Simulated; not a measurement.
# C₂H₃Cl₂FSi: one molecule under many settings

Aim: run C₂H₃Cl₂FSi under a spread of inputs, and see what each costs and gives.

Program: an electronic-structure code, Gaussian basis. Level of theory: the settings change from run to run. These are calculated values, not measurements.

**1. The geometry**

The geometry comes from an earlier relaxation with PBE0-D4/def2-TZVP; it is a stationary point, not always the lowest conformer.

9 atoms, charge 0, spin multiplicity 1.

Atoms are counted from 1 here; the program's logs count them from 0.

Bond lengths: C1–C2 1.330 Å, C1–H7 1.086 Å, C1–H8 1.085 Å, C2–Si3 1.831 Å, C2–H9 1.087 Å, Si3–F4 1.585 Å, Si3–Cl5 2.032 Å, Si3–Cl6 2.031 Å. Angles: C2–C1–H7 121.8°, C2–C1–H8 121.9°, H7–C1–H8 116.4°, C1–C2–Si3 121.9°, C1–C2–H9 119.5°, Si3–C2–H9 118.6°, C2–Si3–F4 109.3°, C2–Si3–Cl5 111.7°, C2–Si3–Cl6 111.7°, F4–Si3–Cl5 107.8°, F4–Si3–Cl6 107.8°, Cl5–Si3–Cl6 108.4°.

Coordinates:

```xyz
9
C2H3Cl2FSi
C     1.2048   -0.9032    0.5449
C     0.5220    0.2376    0.5049
Si   -0.9530    0.4444   -0.5607
F    -1.2234   -0.9039   -1.3485
Cl   -0.6886    1.9207   -1.9309
Cl   -2.6138    0.8695    0.5293
H     2.0794   -1.0238    1.1769
H     0.9184   -1.7634   -0.0517
H     0.8427    1.0759    1.1188
```

**2. RPBE/def2-TZVPD**

Options: multiplicity 3, D4 dispersion.

File in.yaml:

```yaml
crystal:
  periodic: [false, false, false]
  atoms:
    - {symbol: C, position_ang: [1.204793, -0.903249, 0.544929]}
    - {symbol: C, position_ang: [0.522020, 0.237595, 0.504869]}
    - {symbol: Si, position_ang: [-0.953050, 0.444372, -0.560693]}
    - {symbol: F, position_ang: [-1.223363, -0.903929, -1.348548]}
    - {symbol: Cl, position_ang: [-0.688597, 1.920740, -1.930891]}
    - {symbol: Cl, position_ang: [-2.613812, 0.869524, 0.529293]}
    - {symbol: H, position_ang: [2.079447, -1.023832, 1.176940]}
    - {symbol: H, position_ang: [0.918412, -1.763441, -0.051728]}
    - {symbol: H, position_ang: [0.842651, 1.075920, 1.118828]}
basis:
  gaussian: {orbitals: def2-TZVPD}
magnetization: {spin_polarized: true, initial_magnetization: 2}
hamiltonian: {xc: {name: RPBE}, dispersion: d4}
output: {forces: true}
```

Launch:

```bash
dft run in.yaml --threads 4 --pin off --events-out ev --progress --plain --max-ram 10444MiB
```

The log of the run (excerpt; [...] marks lines left out):

```text
Functional definition: RPBE
  name "RPBE"
  cite "Hammer, Hansen & Nørskov, Phys. Rev. B 59, 7413 (1999) doi:10.1103/PhysRevB.59.7413"
  cite "Perdew, Burke & Ernzerhof, Phys. Rev. Lett. 77, 3865 (1996) doi:10.1103/PhysRevLett.77.3865"
[...]
1533 factors; their error is unknown
[...]
mean field -37762.26807127 eV, -1387.7377554345 hartree, gradient 2.2e-5 eV, S^2 2.006953; 3 other end points of the search recorded, 0 dependent functions left out
[...]
reference -37762.26814214 eV, -1387.7377580391 hartree; 37, 35 occupied and 239, 241 virtual orbitals, 1533 factors
Total energy: -37763.20512796 eV, -1387.7721916327 hartree
Atom 0 at     1.204793    -0.903249     0.544929 Å, force     5.114359    -8.072265     0.503608 eV/Å
Atom 1 at     0.522020     0.237595     0.504869 Å, force    -5.194511     7.748783    -0.704984 eV/Å
Atom 2 at    -0.953050     0.444372    -0.560693 Å, force     0.570406     0.636110     0.723297 eV/Å
Atom 3 at    -1.223363    -0.903929    -1.348548 Å, force    -0.136562    -0.816796    -0.457043 eV/Å
Atom 4 at    -0.688597     1.920740    -1.930891 Å, force     0.016687     0.450664    -0.427284 eV/Å
Atom 5 at    -2.613812     0.869524     0.529293 Å, force    -0.532292     0.150362     0.277233 eV/Å
Atom 6 at     2.079447    -1.023832     1.176940 Å, force     0.172496    -0.153528     0.067822 eV/Å
Atom 7 at     0.918412    -1.763441    -0.051728 Å, force     0.064353    -0.212261    -0.041193 eV/Å
Atom 8 at     0.842651     1.075920     1.118828 Å, force    -0.074937     0.268932     0.058543 eV/Å
Dipole moment:     0.328434    -0.005594     0.254449 e Å
```

Wall time 6.5 s (4 threads of Intel Xeon 6975P-C, shared host); peak memory 0.67 GiB.

Largest force 9.569 eV/Å, dipole 2.00 D, ⟨S²⟩ 2.007.

**3. wB97/def2-TZVPP**

Set apart from the defaults: charge -1, multiplicity 2, coordinates scaled by 1.25.

File in.yaml:

```yaml
crystal:
  periodic: [false, false, false]
  atoms:
    - {symbol: C, position_ang: [1.505991, -1.129061, 0.681161]}
    - {symbol: C, position_ang: [0.652525, 0.296993, 0.631087]}
    - {symbol: Si, position_ang: [-1.191313, 0.555465, -0.700866]}
    - {symbol: F, position_ang: [-1.529204, -1.129911, -1.685684]}
    - {symbol: Cl, position_ang: [-0.860747, 2.400925, -2.413614]}
    - {symbol: Cl, position_ang: [-3.267265, 1.086905, 0.661617]}
    - {symbol: H, position_ang: [2.599309, -1.279790, 1.471175]}
    - {symbol: H, position_ang: [1.148015, -2.204301, -0.064660]}
    - {symbol: H, position_ang: [1.053314, 1.344900, 1.398535]}
basis:
  gaussian: {orbitals: def2-TZVPP}
total_charge: -1
magnetization: {spin_polarized: true, initial_magnetization: 1}
hamiltonian: {xc: {name: wB97}}
```

Launched as before.

The log of the run (excerpt; [...] marks lines left out):

```text
Functional definition: wB97
  name "wB97"
  cite "Chai & Head-Gordon, J. Chem. Phys. 128, 084106 (2008) doi:10.1063/1.2834918"
  cite "Becke, J. Chem. Phys. 107, 8554 (1997) doi:10.1063/1.475007"
[...]
  # The coefficients of nought are those of the uniform gas.
[...]
      + integral(e_c_pw_opposite_spin*poly(b97_u_opposite, 1, cos1, cos2, cos3, cos4))
1569 factors; their error is unknown
403 factors; integrals over basis functions are off by at most 5.5e-5 eV
[...]
mean field -37761.82495230 eV, -1387.7214711126 hartree, gradient 1.4e-5 eV, S^2 1.048500; 2 other end points of the search recorded, 0 dependent functions left out
reference -37761.82494064 eV, -1387.7214706841 hartree; 37, 36 occupied and 224, 225 virtual orbitals, 1569 factors
Total energy: -37761.82494064 eV, -1387.7214706841 hartree
```

Run time: 18 s. Hardware: 4 threads of Intel Xeon 6975P-C, shared host; peak memory 1.2 GiB.

⟨S²⟩ 1.048. The spin excess of 0.30 shows a contaminated determinant.

**4. r2SCANh/def2-mTZVP**

This run has coordinates scaled by 0.96, D4 dispersion, relativity set to none.

File in.yaml:

```yaml
crystal:
  periodic: [false, false, false]
  atoms:
    - {symbol: C, position_ang: [1.156601, -0.867119, 0.523132]}
    - {symbol: C, position_ang: [0.501139, 0.228091, 0.484675]}
    - {symbol: Si, position_ang: [-0.914928, 0.426597, -0.538265]}
    - {symbol: F, position_ang: [-1.174429, -0.867772, -1.294606]}
    - {symbol: Cl, position_ang: [-0.661053, 1.843910, -1.853655]}
    - {symbol: Cl, position_ang: [-2.509260, 0.834743, 0.508121]}
    - {symbol: H, position_ang: [1.996270, -0.982878, 1.129862]}
    - {symbol: H, position_ang: [0.881675, -1.692903, -0.049659]}
    - {symbol: H, position_ang: [0.808945, 1.032883, 1.074075]}
basis:
  gaussian: {orbitals: def2-mTZVP}
hamiltonian: {xc: {name: r2SCANh}, dispersion: d4, pseudopotentials: {relativity: none}}
```

The command is unchanged.

The log of the run (excerpt; [...] marks lines left out):

```text
Functional definition: r2SCANh
  name "r2SCANh"
  cite "Bursch, Neugebauer, Ehlert & Grimme, J. Chem. Phys. 156, 134105 (2022) doi:10.1063/5.0086040"
  cite "Furness, Kaplan, Ning, Perdew & Sun, J. Phys. Chem. Lett. 11, 8208 (2020) doi:10.1021/acs.jpclett.0c02405"
  cite "Furness, Kaplan, Ning, Perdew & Sun, J. Phys. Chem. Lett. 11, 9248 (2020) doi:10.1021/acs.jpclett.0c03077"
  parent r2scan
[...]
1315 factors; their error is unknown
[...]
mean field -37763.54182055 eV, -1387.7845648573 hartree, gradient 4.0e-5 eV, S^2 0.000000; 0 other end points of the search recorded, 0 dependent functions left out
reference -37763.54183076 eV, -1387.7845652325 hartree; 36, 36 occupied and 96, 96 virtual orbitals, 1315 factors
Total energy: -37763.61741549 eV, -1387.7873429200 hartree
```

Run time: 1.5 s. Hardware: 4 threads of Intel Xeon 6975P-C, shared host.

**5. wB97X-V/def2-SVPD**

File in.yaml:

```yaml
crystal:
  periodic: [false, false, false]
  atoms:
    - {symbol: C, position_ang: [1.204793, -0.903249, 0.544929]}
    - {symbol: C, position_ang: [0.522020, 0.237595, 0.504869]}
    - {symbol: Si, position_ang: [-0.953050, 0.444372, -0.560693]}
    - {symbol: F, position_ang: [-1.223363, -0.903929, -1.348548]}
    - {symbol: Cl, position_ang: [-0.688597, 1.920740, -1.930891]}
    - {symbol: Cl, position_ang: [-2.613812, 0.869524, 0.529293]}
    - {symbol: H, position_ang: [2.079447, -1.023832, 1.176940]}
    - {symbol: H, position_ang: [0.918412, -1.763441, -0.051728]}
    - {symbol: H, position_ang: [0.842651, 1.075920, 1.118828]}
basis:
  gaussian: {orbitals: def2-SVPD}
hamiltonian: {xc: {name: wB97X-V}}
```

Launched as before.

The log of the run (excerpt; [...] marks lines left out):

```text
Functional definition: wB97X-V
  name "wB97X-V"
  cite "Mardirossian & Head-Gordon, Phys. Chem. Chem. Phys. 16, 9904 (2014) doi:10.1039/C3CP54374A"
  cite "Becke, J. Chem. Phys. 107, 8554 (1997) doi:10.1063/1.475007"
  cite "Vydrov & Van Voorhis, J. Chem. Phys. 133, 244103 (2010) doi:10.1063/1.3521275"
[...]
      + integral(e_c_pw_opposite_spin*poly(b97_u_opposite, cos0, cos1)) + vv10(b, c)
1504 factors; their error is unknown
559 factors; integrals over basis functions are off by at most 2.2e-5 eV
[...]
mean field -37747.03731099 eV, -1387.1780353181 hartree, gradient 1.9e-5 eV, S^2 0.000000; 0 other end points of the search recorded, 0 dependent functions left out
reference -37747.03730846 eV, -1387.1780352251 hartree; 36, 36 occupied and 129, 129 virtual orbitals, 1504 factors
Total energy: -37747.03730846 eV, -1387.1780352251 hartree
```

It took 3.6 s on 4 threads of Intel Xeon 6975P-C, shared host; peak memory 0.56 GiB.

**6. PBEsol/aug-pcseg-2**

Options: high accuracy.

Edit in.yaml of step 5 so:

```diff
@@ -13,3 +13,5 @@
 basis:
-  gaussian: {orbitals: def2-SVPD}
-hamiltonian: {xc: {name: wB97X-V}}
+  gaussian: {orbitals: aug-pcseg-2}
+hamiltonian: {xc: {name: PBEsol}}
+accuracy: high
+output: {forces: true}
```

Launched as before.

The log of the run (excerpt; [...] marks lines left out):

```text
Functional definition: PBEsol
  name "PBEsol"
  cite "Perdew et al., Phys. Rev. Lett. 100, 136406 (2008) doi:10.1103/PhysRevLett.100.136406"
  cite "Perdew, Burke & Ernzerhof, Phys. Rev. Lett. 77, 3865 (1996) doi:10.1103/PhysRevLett.77.3865"
  parent pbesol
[...]
5487 factors; integrals over basis functions are off by at most 3.5e-9 eV
[...]
mean field -37682.48750733 eV, -1384.8058737869 hartree, gradient 1.9e-8 eV, S^2 0.000000; 0 other end points of the search recorded, 0 dependent functions left out
[...]
reference -37682.48751521 eV, -1384.8058740764 hartree; 36, 36 occupied and 321, 321 virtual orbitals, 5487 factors
Total energy: -37682.48751521 eV, -1384.8058740764 hartree
Atom 0 at     1.204793    -0.903249     0.544929 Å, force     0.047858    -0.104982    -0.007882 eV/Å
Atom 1 at     0.522020     0.237595     0.504869 Å, force    -0.234915     0.129614    -0.127619 eV/Å
Atom 2 at    -0.953050     0.444372    -0.560693 Å, force     0.106224     0.198204     0.167817 eV/Å
Atom 3 at    -1.223363    -0.903929    -1.348548 Å, force    -0.064952    -0.345717    -0.199049 eV/Å
Atom 4 at    -0.688597     1.920740    -1.930891 Å, force     0.023893     0.125503    -0.118790 eV/Å
Atom 5 at    -2.613812     0.869524     0.529293 Å, force    -0.142111     0.034037     0.094490 eV/Å
Atom 6 at     2.079447    -1.023832     1.176940 Å, force     0.276161    -0.036142     0.200754 eV/Å
Atom 7 at     0.918412    -1.763441    -0.051728 Å, force    -0.095008    -0.278561    -0.194642 eV/Å
Atom 8 at     0.842651     1.075920     1.118828 Å, force     0.082852     0.278044     0.184921 eV/Å
Dipole moment:     0.364831    -0.070820     0.254773 e Å
```

It took 25 s on 4 threads of Intel Xeon 6975P-C, shared host; peak memory 4.1 GiB.

Largest force 0.404 eV/Å, dipole 2.16 D.

**7. SPW92/STO-3G**

This run has charge +1, multiplicity 2, restricted open-shell orbitals.

Edit in.yaml of step 6 so:

```diff
@@ -13,5 +13,6 @@
 basis:
-  gaussian: {orbitals: aug-pcseg-2}
-hamiltonian: {xc: {name: PBEsol}}
-accuracy: high
+  gaussian: {orbitals: STO-3G}
+total_charge: 1
+magnetization: {spin_polarized: false, initial_magnetization: 1}
+hamiltonian: {xc: {name: SPW92}}
 output: {forces: true}
```

Launched as before.

The log of the run (excerpt; [...] marks lines left out):

```text
Functional definition: SPW92
  name "SPW92"
  cite "Dirac, Proc. Camb. Phil. Soc. 26, 376 (1930) doi:10.1017/S0305004100016108"
  cite "Slater, Phys. Rev. 81, 385 (1951) doi:10.1103/PhysRev.81.385"
  cite "Perdew & Wang, Phys. Rev. B 45, 13244 (1992) doi:10.1103/PhysRevB.45.13244"
[...]
540 factors; integrals over basis functions are off by at most 3.1e-5 eV
[...]
mean field -37174.13489762 eV, -1366.1242599541 hartree, gradient 1.8e-6 eV, S^2 0.750000; 10 other end points of the search recorded, 0 dependent functions left out
[...]
reference -37174.13492024 eV, -1366.1242607853 hartree; 36, 35 occupied and 9, 10 virtual orbitals, 540 factors
Total energy: -37174.13492024 eV, -1366.1242607853 hartree
Atom 0 at     1.204793    -0.903249     0.544929 Å, force     0.986593    -1.786457     0.000721 eV/Å
Atom 1 at     0.522020     0.237595     0.504869 Å, force    -1.456489     2.256724    -0.162864 eV/Å
Atom 2 at    -0.953050     0.444372    -0.560693 Å, force     1.301524    -0.112120     0.964482 eV/Å
Atom 3 at    -1.223363    -0.903929    -1.348548 Å, force    -0.460963    -1.871375    -1.164787 eV/Å
Atom 4 at    -0.688597     1.920740    -1.930891 Å, force     0.338176     1.460453    -1.304297 eV/Å
Atom 5 at    -2.613812     0.869524     0.529293 Å, force    -1.571631     0.419424     1.144413 eV/Å
Atom 6 at     2.079447    -1.023832     1.176940 Å, force     0.824661    -0.124551     0.583639 eV/Å
Atom 7 at     0.918412    -1.763441    -0.051728 Å, force    -0.194408    -0.890731    -0.532190 eV/Å
Atom 8 at     0.842651     1.075920     1.118828 Å, force     0.232537     0.648631     0.470884 eV/Å
Dipole moment:     0.764444    -0.554870     0.360284 e Å
```

Run time: 1.9 s. Hardware: 4 threads of Intel Xeon 6975P-C, shared host.

Largest force 2.691 eV/Å.

**8. r2SCAN0/aug-cc-pVTZ**

Options: multiplicity 3, restricted open-shell orbitals, atoms shaken by 0.08 Å, D3(BJ) dispersion, high accuracy.

File in.yaml:

```yaml
crystal:
  periodic: [false, false, false]
  atoms:
    - {symbol: C, position_ang: [1.085370, -0.775955, 0.504206]}
    - {symbol: C, position_ang: [0.672673, 0.180824, 0.491590]}
    - {symbol: Si, position_ang: [-1.009725, 0.403576, -0.592127]}
    - {symbol: F, position_ang: [-1.208080, -0.868155, -1.454538]}
    - {symbol: Cl, position_ang: [-0.611602, 1.818884, -1.992817]}
    - {symbol: Cl, position_ang: [-2.605434, 0.892014, 0.494694]}
    - {symbol: H, position_ang: [2.199400, -0.990589, 1.135545]}
    - {symbol: H, position_ang: [0.930347, -1.862109, -0.118710]}
    - {symbol: H, position_ang: [0.821265, 1.055955, 1.148246]}
basis:
  gaussian: {orbitals: aug-cc-pVTZ}
magnetization: {spin_polarized: false, initial_magnetization: 2}
hamiltonian: {xc: {name: r2SCAN0}, dispersion: d3bj}
accuracy: high
output: {forces: true}
```

The command is unchanged.

The log of the run (excerpt; [...] marks lines left out):

```text
Warning: the engine holds no damping parameters fitted to this dispersion correction and functional, so the run takes those fitted to r2scan0 beside the three-body term, which d3bj leaves out (hamiltonian.dispersion, under Limitations)
Functional definition: r2SCAN0
  name "r2SCAN0"
  cite "Bursch, Neugebauer, Ehlert & Grimme, J. Chem. Phys. 156, 134105 (2022) doi:10.1063/5.0086040"
  cite "Furness, Kaplan, Ning, Perdew & Sun, J. Phys. Chem. Lett. 11, 8208 (2020) doi:10.1021/acs.jpclett.0c02405"
  cite "Furness, Kaplan, Ning, Perdew & Sun, J. Phys. Chem. Lett. 11, 9248 (2020) doi:10.1021/acs.jpclett.0c03077"
  parent r2scan
[...]
5363 factors; integrals over basis functions are off by at most 3.6e-9 eV
[...]
mean field -37753.65720724 eV, -1387.4213120182 hartree, gradient 4.4e-8 eV, S^2 2.000000; 9 other end points of the search recorded, 0 dependent functions left out
[...]
reference -37753.65722403 eV, -1387.4213126351 hartree; 37, 35 occupied and 320, 322 virtual orbitals, 5363 factors
Total energy: -37753.74952400 eV, -1387.4247045964 hartree
Atom 0 at     1.085370    -0.775955     0.504206 Å, force    11.215044   -32.003386    -3.207143 eV/Å
Atom 1 at     0.672673     0.180824     0.491590 Å, force   -11.883909    28.180790     1.397379 eV/Å
Atom 2 at    -1.009725     0.403576    -0.592127 Å, force     0.506688     1.960156    -0.583933 eV/Å
Atom 3 at    -1.208080    -0.868155    -1.454538 Å, force    -0.129691    -1.380730    -0.057128 eV/Å
Atom 4 at    -0.611602     1.818884    -1.992817 Å, force     0.128996     0.524390    -0.588874 eV/Å
Atom 5 at    -2.605434     0.892014     0.494694 Å, force    -1.215603    -0.119564     0.693936 eV/Å
Atom 6 at     2.199400    -0.990589     1.135545 Å, force     0.945865    -0.367975     0.481114 eV/Å
Atom 7 at     0.930347    -1.862109    -0.118710 Å, force     0.734790     2.450728     2.047966 eV/Å
Atom 8 at     0.821265     1.055955     1.148246 Å, force    -0.302179     0.755592    -0.183318 eV/Å
Dipole moment:    -0.278319    -0.180840    -0.074813 e Å
```

Wall time 3.2 min (4 threads of Intel Xeon 6975P-C, shared host); peak memory 5.8 GiB.

Largest force 34.063 eV/Å, dipole 1.63 D.

**9. PBE/6-31G**

Options: a point charge of -1.00 e beside it.

File in.yaml:

```yaml
crystal:
  periodic: [false, false, false]
  atoms:
    - {symbol: C, position_ang: [1.204793, -0.903249, 0.544929]}
    - {symbol: C, position_ang: [0.522020, 0.237595, 0.504869]}
    - {symbol: Si, position_ang: [-0.953050, 0.444372, -0.560693]}
    - {symbol: F, position_ang: [-1.223363, -0.903929, -1.348548]}
    - {symbol: Cl, position_ang: [-0.688597, 1.920740, -1.930891]}
    - {symbol: Cl, position_ang: [-2.613812, 0.869524, 0.529293]}
    - {symbol: H, position_ang: [2.079447, -1.023832, 1.176940]}
    - {symbol: H, position_ang: [0.918412, -1.763441, -0.051728]}
    - {symbol: H, position_ang: [0.842651, 1.075920, 1.118828]}
basis:
  gaussian: {orbitals: 6-31G, point_charges: [{charge: -1.00, position_ang: [5.103, -0.129, 0.416]}]}
hamiltonian: {xc: {name: PBE}}
```

The command is unchanged.

The log of the run:

```text
Functional definition: PBE
  name "PBE"
  cite "Perdew, Burke & Ernzerhof, Phys. Rev. Lett. 77, 3865 (1996) doi:10.1103/PhysRevLett.77.3865"
  parent pbe
  parameter kappa = 0.804
  parameter beta = 0.06672455060314922
  exchange = pbe_x(kappa = kappa, mu = beta*pi^2/3)
  correlation = pbe_c(beta = beta)
846 factors; integrals over basis functions are off by at most 2.4e-4 eV
mean field evaluation 1: about -37734.9831 eV, gradient 5.3e1 eV
mean field evaluation 2: about -37725.0422 eV, gradient 8.6e1 eV
mean field evaluation 4: about -37741.7548 eV, gradient 5.4e0 eV
mean field evaluation 8: about -37741.8021 eV, gradient 7.5e-1 eV
mean field evaluation 16: about -37741.8039 eV, gradient 5.0e-5 eV
mean field -37741.80389066 eV, -1386.9857106683 hartree, gradient 5.0e-5 eV, S^2 0.000000; 0 other end points of the search recorded, 0 dependent functions left out
reference -37741.80392412 eV, -1386.9857118979 hartree; 36, 36 occupied and 36, 36 virtual orbitals, 846 factors
Total energy: -37741.80392412 eV, -1386.9857118979 hartree
```

Run time: 0.6 s. Hardware: 4 threads of Intel Xeon 6975P-C, shared host.

**10. revPBE/cc-pVDZ**

Set apart from the defaults: finite nuclei.

Edit in.yaml of step 9 so:

```diff
@@ -13,3 +13,3 @@
 basis:
-  gaussian: {orbitals: 6-31G, point_charges: [{charge: -1.00, position_ang: [5.103, -0.129, 0.416]}]}
-hamiltonian: {xc: {name: PBE}}
+  gaussian: {orbitals: cc-pVDZ, nuclear_model: gaussian}
+hamiltonian: {xc: {name: revPBE}}
```

Launched as before.

The log of the run:

```text
Functional definition: revPBE
  name "revPBE"
  cite "Zhang & Yang, Phys. Rev. Lett. 80, 890 (1998) doi:10.1103/PhysRevLett.80.890"
  cite "Perdew, Burke & Ernzerhof, Phys. Rev. Lett. 77, 3865 (1996) doi:10.1103/PhysRevLett.77.3865"
  parameter kappa = 1.245
  parameter beta = 0.06672455060314922
  exchange = pbe_x(kappa = kappa, mu = beta*pi^2/3)
  correlation = pbe_c(beta = beta)
1436 factors; their error is unknown
mean field evaluation 1: about -37751.6665 eV, gradient 5.4e1 eV
mean field evaluation 2: about -37740.4589 eV, gradient 8.8e1 eV
mean field evaluation 4: about -37758.7423 eV, gradient 7.9e0 eV
mean field evaluation 8: about -37758.8832 eV, gradient 1.3e-1 eV
mean field evaluation 16: about -37758.8141 eV, gradient 1.5e-4 eV
mean field -37758.81414604 eV, -1387.6108260235 hartree, gradient 1.1e-5 eV, S^2 0.000000; 0 other end points of the search recorded, 0 dependent functions left out
reference -37758.81418695 eV, -1387.6108275268 hartree; 36, 36 occupied and 75, 75 virtual orbitals, 1436 factors
Total energy: -37758.81418695 eV, -1387.6108275268 hartree
```

It took 0.8 s on 4 threads of Intel Xeon 6975P-C, shared host.

**11. The runs in one table**

```tsv
level	charge	multiplicity	geometry	functions	energy (eV)	time
RPBE/def2-TZVPD	0	3	relaxed	276	-37763.205	6.5 s
wB97/def2-TZVPP	-1	2	scaled	261	-37761.825	18 s
r2SCANh/def2-mTZVP	0	1	scaled	132	-37763.617	1.5 s
wB97X-V/def2-SVPD	0	1	relaxed	165	-37747.037	3.6 s
PBEsol/aug-pcseg-2	0	1	relaxed	357	-37682.488	25 s
SPW92/STO-3G	1	2	relaxed	45	-37174.135	1.9 s
r2SCAN0/aug-cc-pVTZ	0	3	shaken	357	-37753.750	3.2 min
PBE/6-31G	0	1	relaxed, point charge	72	-37741.804	0.6 s
revPBE/cc-pVDZ	0	1	relaxed	111	-37758.814	0.8 s
```

**12. Results**

| quantity | value |
| --- | --- |
| runs | 9 |
| quickest | PBE/6-31G, 0.6 s |
| slowest | r2SCAN0/aug-cc-pVTZ, 3.2 min |
| spread of total energies, same state and geometry | 76.3 eV |

In words: r2SCAN0/aug-cc-pVTZ took 317 times as long as PBE/6-31G. Total energies of the same state differ by 76 eV between levels (basis, cores and relativity included), so only differences within one level mean anything. At the PBE0-D4/def2-TZVP geometry and in the same state, other levels leave forces up to 0.40 eV/Å (PBEsol/aug-pcseg-2).
